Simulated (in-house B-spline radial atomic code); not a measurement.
# Mt¹⁰⁺: excited configurations

Wanted: excitation energies of Mt¹⁰⁺ as differences of total energies (ΔSCF).

The numbers are computed with in-house B-spline radial atomic code version 1 (Dirac-Hartree-Fock, average of configuration, Fermi nucleus, basis-set limit), except any that are marked as measured or tabulated.

## Step 1: The atom as given

```
element       : meitnerium (Z = 109)
charge        : +10
electrons     : 99
configuration : [Rn] 5f13
Hamiltonian   : Dirac-Coulomb
nucleus       : Fermi, rms radius 6.020 fm
```

Outer shells as boxes (Hund's rule):

[Rn] 5f13
```
[Rn] core
5f [↑↓][↑↓][↑↓][↑↓][↑↓][↑↓][↑ ]
```

The boxes draw the filling by Hund's rule, which heavy ions in jj coupling don't follow; these runs average over all states of the configuration.

Settings of the run:

```ini
Z = 109
electrons = 99.0
configuration = [Rn] 5f13
hamiltonian = dirac
method = hf
spin_polarised = False
nucleus = fermi
rms_radius = 6.019619753085271
mass_number = 277
atomic_mass = 277.153525
speed_of_light = 137.035999084
```

From the earlier run of the reference: total energy -43901.084710 hartree. Levels, eight at most:

```csv
orbital,occupation,energy (eV),<r> (bohr)
5p3/2,4,-585.33,0.5721
5d3/2,4,-428.18,0.6100
5d5/2,6,-401.84,0.6349
6s1/2,2,-274.28,0.9796
6p1/2,2,-232.80,1.034
5f5/2,5.57143,-216.21,0.7395
5f7/2,7.42857,-210.93,0.7553
6p3/2,4,-190.75,1.210
```

## Step 2: [Rn] 5f12 10s1

Settings: those of step 1 with these lines changed.

```diff
@@ -2,3 +2,3 @@
 electrons = 99.0
-configuration = [Rn] 5f13
+configuration = [Rn] 5f12 10s1
 hamiltonian = dirac
```

Results of the run (chosen fields of its result record, rounded):

```text
{
  "status": "converged",
  "iterations": 10,
  "energy [hartree]": {"total": -43894.7100226, "kinetic": 60767.4793501, "nuclear": -119193.414454, "coulomb": 15163.825765, "exact_exchange": -632.600683198},
  "breit [hartree]": {"gaunt": 79.6486, "retardation": -8.131808, "frequency_dependence": -2.259332},
  "qed [hartree]": {"self_energy": 74.96766, "uehling": -25.34448, "wichmann_kroll": 1.57585},
  "recoil [hartree]": 0.04350563,
  "total_with_corrections [hartree]": -43774.2100388,
  "orbitals [hartree, bohr; first row names the columns]": [
    ["name", "occ", "eps", "<r>"],
    ["1s1/2", 2.0, -6577.6114, 0.010342],
    ["2s1/2", 2.0, -1332.2293, 0.04244],
    ["2p1/2", 2.0, -1293.6366, 0.033253],
    ["2p3/2", 4.0, -951.79312, 0.04607],
    ["3s1/2", 2.0, -362.74277, 0.11201],
    ["3p1/2", 2.0, -344.56567, 0.10394],
    ["3p3/2", 4.0, -261.83263, 0.1267],
    ["3d3/2", 4.0, -233.97215, 0.10831],
    ["3d5/2", 6.0, -219.43116, 0.1146],
    ["4s1/2", 2.0, -108.53841, 0.24062],
    ["4p1/2", 2.0, -99.778389, 0.23656],
    ["4p3/2", 4.0, -76.239394, 0.27758],
    ["4d3/2", 4.0, -62.651478, 0.26959],
    ["4d5/2", 6.0, -58.71842, 0.28085],
    ["5s1/2", 2.0, -32.806228, 0.48119],
    ["5p1/2", 2.0, -28.892641, 0.49093],
    ["5p3/2", 4.0, -22.333532, 0.57063],
    ["4f5/2", 6.0, -40.892012, 0.26094],
    ["4f7/2", 8.0, -39.762659, 0.2662],
    ["5d3/2", 4.0, -16.529633, 0.60741],
    ["5d5/2", 6.0, -15.553686, 0.63185],
    ["6s1/2", 2.0, -10.749357, 0.96823],
    ["6p1/2", 2.0, -9.1955343, 1.0193],
    ["6p3/2", 4.0, -7.5826472, 1.1868],
    ["5f5/2", 5.1429, -8.7162313, 0.72913],
    ["5f7/2", 6.8571, -8.5174807, 0.74402],
    ["10s1/2", 1.0, -1.3492075, 6.1549]
  ],
  "sum_r [bohr^k]": {"-1": 1094.189, "1": 45.11576, "2": 70.00988},
  "energy_minus_base [hartree]": 6.37468793,
  "energy_minus_base_with_corrections [hartree]": 6.38498794
}
```

It took 1.4 s on 1 thread, shared host.

energy_minus_base is the energy less that of the reference run.

## Step 3: Run with [Xe] 4f13 5d10 5f13 6s2 6p6 9g1

Settings: those of step 2 with these lines changed.

```diff
@@ -2,3 +2,3 @@
 electrons = 99.0
-configuration = [Rn] 5f12 10s1
+configuration = [Xe] 4f13 5d10 5f13 6s2 6p6 9g1
 hamiltonian = dirac
```

From the record:

```text
{
  "status": "converged",
  "iterations": 13,
  "energy [hartree]": {"total": -43863.2946859, "kinetic": 60741.0810388, "nuclear": -119058.976533, "coulomb": 15083.9221597, "exact_exchange": -629.321352008},
  "breit [hartree]": {"gaunt": 79.63524, "retardation": -8.132526, "frequency_dependence": -2.260798},
  "qed [hartree]": {"self_energy": 74.97919, "uehling": -25.34726, "wichmann_kroll": 1.576025},
  "recoil [hartree]": 0.04351488,
  "total_with_corrections [hartree]": -43742.8012979,
  "orbitals [hartree, bohr; first row names the columns]": [
    ["name", "occ", "eps", "<r>"],
    ["1s1/2", 2.0, -6578.8762, 0.010342],
    ["2s1/2", 2.0, -1333.565, 0.042441],
    ["2p1/2", 2.0, -1294.9544, 0.033254],
    ["2p3/2", 4.0, -953.13762, 0.046072],
    ["3s1/2", 2.0, -364.1375, 0.112],
    ["3p1/2", 2.0, -345.95643, 0.10393],
    ["3p3/2", 4.0, -263.20419, 0.12666],
    ["3d3/2", 4.0, -235.34661, 0.10827],
    ["3d5/2", 6.0, -220.80412, 0.11456],
    ["4s1/2", 2.0, -109.60138, 0.24014],
    ["4p1/2", 2.0, -100.84216, 0.23604],
    ["4p3/2", 4.0, -77.158963, 0.27673],
    ["4d3/2", 4.0, -63.572368, 0.26855],
    ["4d5/2", 6.0, -59.604194, 0.27969],
    ["5s1/2", 2.0, -33.231321, 0.47858],
    ["5p1/2", 2.0, -29.308712, 0.48792],
    ["5p3/2", 4.0, -22.641157, 0.56687],
    ["4f5/2", 5.5714, -40.151056, 0.2524],
    ["4f7/2", 7.4286, -39.046843, 0.25788],
    ["5d3/2", 4.0, -16.821564, 0.60214],
    ["5d5/2", 6.0, -15.823496, 0.62634],
    ["5f5/2", 5.5714, -10.702832, 0.72503],
    ["5f7/2", 7.4286, -10.455918, 0.73947],
    ["6s1/2", 2.0, -10.849961, 0.96347],
    ["6p1/2", 2.0, -9.2896118, 1.0138],
    ["6p3/2", 4.0, -7.6603348, 1.1812],
    ["9g7/2", 0.44444, -0.84308547, 8.7467],
    ["9g9/2", 0.55556, -0.84221438, 8.7585]
  ],
  "sum_r [bohr^k]": {"-1": 1092.956, "1": 47.88144, "2": 115.7403},
  "energy_minus_base [hartree]": 37.7900245,
  "energy_minus_base_with_corrections [hartree]": 37.7937289
}
```

It took 2 s on 1 thread, shared host.

## Step 4: Run with [Rn] 5f12 6d1

Settings: those of step 3 with these lines changed.

```diff
@@ -2,3 +2,3 @@
 electrons = 99.0
-configuration = [Xe] 4f13 5d10 5f13 6s2 6p6 9g1
+configuration = [Rn] 5f12 6d1
 hamiltonian = dirac
```

From the record:

```text
{
  "status": "converged",
  "iterations": 10,
  "energy [hartree]": {"total": -43898.6084786, "kinetic": 60770.7352843, "nuclear": -119249.676428, "coulomb": 15213.27739, "exact_exchange": -632.944724627},
  "breit [hartree]": {"gaunt": 79.65008, "retardation": -8.132171, "frequency_dependence": -2.259213},
  "qed [hartree]": {"self_energy": 74.96535, "uehling": -25.34368, "wichmann_kroll": 1.575802},
  "recoil [hartree]": 0.04350624,
  "total_with_corrections [hartree]": -43778.1087961,
  "orbitals [hartree, bohr; first row names the columns]": [
    ["name", "occ", "eps", "<r>"],
    ["1s1/2", 2.0, -6577.0875, 0.010342],
    ["2s1/2", 2.0, -1331.7022, 0.04244],
    ["2p1/2", 2.0, -1293.1098, 0.033253],
    ["2p3/2", 4.0, -951.26677, 0.04607],
    ["3s1/2", 2.0, -362.22368, 0.11201],
    ["3p1/2", 2.0, -344.04617, 0.10394],
    ["3p3/2", 4.0, -261.31497, 0.1267],
    ["3d3/2", 4.0, -233.45339, 0.10831],
    ["3d5/2", 6.0, -218.91291, 0.1146],
    ["4s1/2", 2.0, -108.02638, 0.24063],
    ["4p1/2", 2.0, -99.267063, 0.23657],
    ["4p3/2", 4.0, -75.729118, 0.27759],
    ["4d3/2", 4.0, -62.142447, 0.2696],
    ["4d5/2", 6.0, -58.209707, 0.28086],
    ["5s1/2", 2.0, -32.305682, 0.48127],
    ["5p1/2", 2.0, -28.394286, 0.49099],
    ["5p3/2", 4.0, -21.837142, 0.57076],
    ["4f5/2", 6.0, -40.381539, 0.26096],
    ["4f7/2", 8.0, -39.252321, 0.26623],
    ["5d3/2", 4.0, -16.036713, 0.60768],
    ["5d5/2", 6.0, -15.061642, 0.63222],
    ["6s1/2", 2.0, -10.287728, 0.97279],
    ["6p1/2", 2.0, -8.7523157, 1.0257],
    ["6p3/2", 4.0, -7.1696152, 1.1977],
    ["5f5/2", 5.1429, -8.229553, 0.73167],
    ["5f7/2", 6.8571, -8.0314255, 0.74678],
    ["6d3/2", 0.4, -5.3558056, 1.3893],
    ["6d5/2", 0.6, -5.1962669, 1.4404]
  ],
  "sum_r [bohr^k]": {"-1": 1094.705, "1": 40.48306, "2": 30.46251},
  "energy_minus_base [hartree]": 2.47623191,
  "energy_minus_base_with_corrections [hartree]": 2.48623067
}
```

Run time: 1.3 s. Hardware: 1 thread, shared host.

## Step 5: Configuration [Xe] 4f14 5d9 5f13 6s2 6p6 9d1

Settings: those of step 4 with these lines changed.

```diff
@@ -2,3 +2,3 @@
 electrons = 99.0
-configuration = [Rn] 5f12 6d1
+configuration = [Xe] 4f14 5d9 5f13 6s2 6p6 9d1
 hamiltonian = dirac
```

From the record:

```text
{
  "status": "converged",
  "iterations": 10,
  "energy [hartree]": {"total": -43887.4880991, "kinetic": 60759.3505075, "nuclear": -119169.113756, "coulomb": 15153.8710801, "exact_exchange": -631.595931082},
  "breit [hartree]": {"gaunt": 79.62455, "retardation": -8.127969, "frequency_dependence": -2.259225},
  "qed [hartree]": {"self_energy": 74.9671, "uehling": -25.34471, "wichmann_kroll": 1.575866},
  "recoil [hartree]": 0.04351996,
  "total_with_corrections [hartree]": -43767.0089719,
  "orbitals [hartree, bohr; first row names the columns]": [
    ["name", "occ", "eps", "<r>"],
    ["1s1/2", 2.0, -6577.8373, 0.010342],
    ["2s1/2", 2.0, -1332.4315, 0.042439],
    ["2p1/2", 2.0, -1293.847, 0.033253],
    ["2p3/2", 4.0, -951.98943, 0.046068],
    ["3s1/2", 2.0, -362.87602, 0.112],
    ["3p1/2", 2.0, -344.70511, 0.10393],
    ["3p3/2", 4.0, -261.96169, 0.12669],
    ["3d3/2", 4.0, -234.11006, 0.1083],
    ["3d5/2", 6.0, -219.56519, 0.11459],
    ["4s1/2", 2.0, -108.64671, 0.24062],
    ["4p1/2", 2.0, -99.885807, 0.23656],
    ["4p3/2", 4.0, -76.346785, 0.27755],
    ["4d3/2", 4.0, -62.753461, 0.26984],
    ["4d5/2", 6.0, -58.819768, 0.28113],
    ["5s1/2", 2.0, -32.857328, 0.48076],
    ["5p1/2", 2.0, -28.928744, 0.4904],
    ["5p3/2", 4.0, -22.351217, 0.57004],
    ["4f5/2", 6.0, -41.004012, 0.26086],
    ["4f7/2", 8.0, -39.874361, 0.26612],
    ["5d3/2", 3.6, -16.605317, 0.60629],
    ["5d5/2", 5.4, -15.628024, 0.63053],
    ["5f5/2", 5.5714, -8.7289793, 0.72744],
    ["5f7/2", 7.4286, -8.5278266, 0.74223],
    ["6s1/2", 2.0, -10.757714, 0.96697],
    ["6p1/2", 2.0, -9.2025986, 1.0177],
    ["6p3/2", 4.0, -7.5827114, 1.1848],
    ["9d3/2", 0.4, -1.4108423, 5.641],
    ["9d5/2", 0.6, -1.3899432, 5.7291]
  ],
  "sum_r [bohr^k]": {"-1": 1093.966, "1": 44.71962, "2": 64.1893},
  "energy_minus_base [hartree]": 13.5966113,
  "energy_minus_base_with_corrections [hartree]": 13.5860549
}
```

Wall time 1.5 s (1 thread, shared host).

Radial density 4πr²n(r) and radial functions P(r) = rR(r):

```csv
r (bohr),4πr²n,5d5/2,5f7/2,9d5/2
0.00169,102.2,0.0002,0.0000,0.0000
0.00277,148.3,0.0007,0.0000,0.0001
0.00454,185.5,0.0026,0.0000,0.0004
0.00744,188.7,0.0098,0.0001,0.0014
0.0122,164.4,0.0347,0.0009,0.0050
0.0200,181.0,0.1100,0.0049,0.0159
0.0327,219.7,0.2896,0.0247,0.0418
0.0536,181.7,0.5588,0.1045,0.0801
0.0878,220.7,0.5495,0.3323,0.0765
0.144,157.9,-0.2715,0.6741,-0.0442
0.236,169.3,-0.8425,0.5654,-0.1109
0.386,71.83,0.5677,-0.4957,0.1112
0.633,58.50,1.4694,-1.3013,0.0799
1.04,21.52,0.5351,-0.7944,-0.2547
1.70,2.208,0.0416,-0.1576,0.1780
2.78,0.01286,0.0004,-0.0060,-0.0357
4.56,0.0006566,0.0000,0.0000,-0.0213
7.47,0.1697,0.0000,0.0000,0.4197
12.2,7.281e-05,0.0000,0.0000,0.0090
20.1,1.504e-09,0.0000,0.0000,0.0000
```

Clear maxima of the radial density (full grid of the record): 0.0058, 0.033, 0.088, 0.24, 3.6, 5.8 bohr.

X-ray form factor of the spherical density:

```csv
sinθ/λ (1/Å),f (electrons)
0,99.000
0.1,95.971
0.2,90.535
0.3,82.924
0.4,74.755
0.6,60.518
0.8,50.409
1,43.290
1.4,33.592
1.8,26.692
2.5,18.304
4,11.582
6,7.017
```

## Step 6: [Xe] 4f14 5d10 5f13 6s2 6p5 9d1

Settings: those of step 5 with these lines changed.

```diff
@@ -2,3 +2,3 @@
 electrons = 99.0
-configuration = [Xe] 4f14 5d9 5f13 6s2 6p6 9d1
+configuration = [Xe] 4f14 5d10 5f13 6s2 6p5 9d1
 hamiltonian = dirac
```

From the record:

```text
{
  "status": "converged",
  "iterations": 10,
  "energy [hartree]": {"total": -43894.9793035, "kinetic": 60763.8691708, "nuclear": -119214.662577, "coulomb": 15188.9956527, "exact_exchange": -633.181550533},
  "breit [hartree]": {"gaunt": 79.62593, "retardation": -8.128658, "frequency_dependence": -2.258051},
  "qed [hartree]": {"self_energy": 74.96041, "uehling": -25.3428, "wichmann_kroll": 1.575733},
  "recoil [hartree]": 0.04350386,
  "total_with_corrections [hartree]": -43774.5032317,
  "orbitals [hartree, bohr; first row names the columns]": [
    ["name", "occ", "eps", "<r>"],
    ["1s1/2", 2.0, -6577.3937, 0.010342],
    ["2s1/2", 2.0, -1331.9636, 0.042439],
    ["2p1/2", 2.0, -1293.3801, 0.033253],
    ["2p3/2", 4.0, -951.52243, 0.046069],
    ["3s1/2", 2.0, -362.43889, 0.11201],
    ["3p1/2", 2.0, -344.26374, 0.10394],
    ["3p3/2", 4.0, -261.5287, 0.1267],
    ["3d3/2", 4.0, -233.67357, 0.1083],
    ["3d5/2", 6.0, -219.13088, 0.1146],
    ["4s1/2", 2.0, -108.24109, 0.24064],
    ["4p1/2", 2.0, -99.480676, 0.23659],
    ["4p3/2", 4.0, -75.946739, 0.27762],
    ["4d3/2", 4.0, -62.361777, 0.26963],
    ["4d5/2", 6.0, -58.429785, 0.2809],
    ["5s1/2", 2.0, -32.537252, 0.48176],
    ["5p1/2", 2.0, -28.630089, 0.49202],
    ["5p3/2", 4.0, -22.095161, 0.57261],
    ["4f5/2", 6.0, -40.604204, 0.26099],
    ["4f7/2", 8.0, -39.475245, 0.26625],
    ["5d3/2", 4.0, -16.319707, 0.60899],
    ["5d5/2", 6.0, -15.352112, 0.63384],
    ["5f5/2", 5.5714, -8.5154521, 0.73496],
    ["5f7/2", 7.4286, -8.3215529, 0.75035],
    ["6s1/2", 2.0, -10.553377, 0.97241],
    ["6p1/2", 1.6667, -9.0597082, 1.0251],
    ["6p3/2", 3.3333, -7.4854143, 1.1942],
    ["9d3/2", 0.4, -1.4050227, 5.6638],
    ["9d5/2", 0.6, -1.3843296, 5.7517]
  ],
  "sum_r [bohr^k]": {"-1": 1094.384, "1": 44.43716, "2": 63.87967},
  "energy_minus_base [hartree]": 6.10540701,
  "energy_minus_base_with_corrections [hartree]": 6.09179506
}
```

Wall time 1.5 s (1 thread, shared host).

## Step 7: Run with [Xe] 4f14 5d9 5f13 6s2 6p6 9p1

Settings: those of step 6 with these lines changed.

```diff
@@ -2,3 +2,3 @@
 electrons = 99.0
-configuration = [Xe] 4f14 5d10 5f13 6s2 6p5 9d1
+configuration = [Xe] 4f14 5d9 5f13 6s2 6p6 9p1
 hamiltonian = dirac
```

From the record:

```text
{
  "status": "converged",
  "iterations": 10,
  "energy [hartree]": {"total": -43887.7492053, "kinetic": 60759.7835601, "nuclear": -119172.568276, "coulomb": 15156.635724, "exact_exchange": -631.600213238},
  "breit [hartree]": {"gaunt": 79.62546, "retardation": -8.128089, "frequency_dependence": -2.259303},
  "qed [hartree]": {"self_energy": 74.9674, "uehling": -25.34478, "wichmann_kroll": 1.575871},
  "recoil [hartree]": 0.04352003,
  "total_with_corrections [hartree]": -43767.2691191,
  "orbitals [hartree, bohr; first row names the columns]": [
    ["name", "occ", "eps", "<r>"],
    ["1s1/2", 2.0, -6577.8066, 0.010342],
    ["2s1/2", 2.0, -1332.4028, 0.042439],
    ["2p1/2", 2.0, -1293.8181, 0.033253],
    ["2p3/2", 4.0, -951.96092, 0.046068],
    ["3s1/2", 2.0, -362.84786, 0.112],
    ["3p1/2", 2.0, -344.677, 0.10393],
    ["3p3/2", 4.0, -261.93356, 0.12669],
    ["3d3/2", 4.0, -234.08179, 0.1083],
    ["3d5/2", 6.0, -219.53692, 0.11459],
    ["4s1/2", 2.0, -108.61858, 0.24062],
    ["4p1/2", 2.0, -99.857689, 0.23656],
    ["4p3/2", 4.0, -76.318712, 0.27755],
    ["4d3/2", 4.0, -62.72508, 0.26984],
    ["4d5/2", 6.0, -58.791385, 0.28113],
    ["5s1/2", 2.0, -32.829354, 0.48076],
    ["5p1/2", 2.0, -28.900704, 0.4904],
    ["5p3/2", 4.0, -22.323321, 0.57004],
    ["4f5/2", 6.0, -40.975699, 0.26086],
    ["4f7/2", 8.0, -39.846041, 0.26612],
    ["5d3/2", 3.6, -16.577101, 0.60632],
    ["5d5/2", 5.4, -15.599807, 0.63056],
    ["5f5/2", 5.5714, -8.7010155, 0.72747],
    ["5f7/2", 7.4286, -8.4998688, 0.74227],
    ["6s1/2", 2.0, -10.730703, 0.96695],
    ["6p1/2", 2.0, -9.1753785, 1.0177],
    ["6p3/2", 4.0, -7.5558076, 1.1849],
    ["9p1/2", 0.33333, -1.7391175, 4.7103],
    ["9p3/2", 0.66667, -1.6195832, 5.0611]
  ],
  "sum_r [bohr^k]": {"-1": 1093.998, "1": 43.97096, "2": 55.23329},
  "energy_minus_base [hartree]": 13.3355052,
  "energy_minus_base_with_corrections [hartree]": 13.3259077
}
```

It took 1.6 s on 1 thread, shared host.

## Step 8: Energies above the reference

| net move | configuration | energy above the reference (eV) | with Breit, QED, recoil (eV) | largest <r> (bohr) |
| --- | --- | --- | --- | --- |
| 5f → 6d | [Rn] 5f12 6d1 | 67.382 | 67.654 | 1.44 |
| 6p → 9d | [Xe] 4f14 5d10 5f13 6s2 6p5 9d1 | 166.14 | 165.77 | 5.75 |
| 5f → 10s | [Rn] 5f12 10s1 | 173.46 | 173.74 | 6.15 |
| 5d → 9p | [Xe] 4f14 5d9 5f13 6s2 6p6 9p1 | 362.88 | 362.62 | 5.06 |
| 5d → 9d | [Xe] 4f14 5d9 5f13 6s2 6p6 9d1 | 369.98 | 369.70 | 5.73 |
| 4f → 9g | [Xe] 4f13 5d10 5f13 6s2 6p6 9g1 | 1028.32 | 1028.42 | 8.76 |

Quantum defects of the promoted electron, δ = n − ζ/√(−2ε) with ζ = 11 and ε its orbital energy in hartree:

| promotion | δ |
| --- | --- |
| 6p → 9d | 2.409 |
| 5f → 10s | 3.304 |
| 5d → 9p | 2.962 |
| 5d → 9d | 2.422 |
| 4f → 9g | 0.526 |

**Reading.** The energies run from 67.382 eV (5f → 6d) to 1028.32 eV (4f → 9g). 3 of them lie more than 2 % above the ionisation threshold that Koopmans' theorem gives (190.75 eV), where such states can decay by emitting an electron. Of those tabulated, the defect is largest for 10s (3.30) and least for 9g (0.53): low angular momentum penetrates the core, high angular momentum stays outside it. Two partly filled shells share a symmetry and can mix in the average, which may lower the energy, for: 5d → 9d; 4f → 9g. These are averages over configurations, without correlation, not spectroscopic levels.
